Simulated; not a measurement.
Tc3Pt under changes of volume

One of the cells (14.795 Å³/atom); the others are scaled copies at fixed shape and fractional positions:

```
Pt Tc
1.0
     2.76231    0.00000    0.00000
    -1.38115    2.39223    0.00000
     0.00000    0.00000    8.95574
Pt Tc
1 3
Direct
  0.00000 0.00000 0.50000
  0.33333 0.66667 0.24429
  0.33333 0.66667 0.75571
  0.00000 0.00000 0.00000
```

The cell comes from a database or a generator and needn't be the stable form of this composition.

| Item | Value |
| --- | --- |
| Program | unnamed code |
| Functional | PBE |
| Potentials or basis | built-in PAW earlier set |
| Cutoff | 500 eV (not typed: the program's choice for these potentials) |
| k mesh | 11 × 11 × 3 |
| Occupations | fermi-dirac, width 0.05 eV |
| Spin | no spin polarisation |

```csv
volume (Å³/atom),energy over the lowest point (meV/atom),pressure (GPa),largest force (eV/Å)
13.907,?,?,?
14.203,12.49,10.0,0.041
14.499,0.42,3.3,0.080
14.795,0.00,-2.6,0.119
15.091,9.95,-7.9,0.157
15.387,29.14,-12.6,0.194
15.683,56.54,-16.8,0.230
```

Task: What does the run at 13.907 Å³/atom give?

Result: Energy over the lowest point 37.65 meV/atom; pressure 17.5 GPa; largest force 0.001 eV/Å.

Worked out: A Birch-Murnaghan fit of order 3 (a polynomial in V^(-2/3)) to the other rows has its minimum at 14.66 Å³/atom with B0 = V·E''(V) = 293 GPa and B' = 4.8 at fixed shape and positions, which overstates the stiffness. It gives 37.66 meV/atom at 13.907 Å³/atom, against the run's 37.65, and -dE/dV = 17.5 GPa, against 17.5.

Energies are extrapolated to zero smearing.

Time and hardware: 7 timed runs behind this (PBE single point; inputs of 4 atoms) took 5.4 to 7.6 s of wall time each (median 6 s), on 2 threads of Arm Neoverse V1. Launch command: `dft run input.yaml --threads 2 --pin off --max-ram 5120MiB --backend cpu --events-out ev --progress --plain --runs-dir out`. The hosts were shared, and the program was a development build.
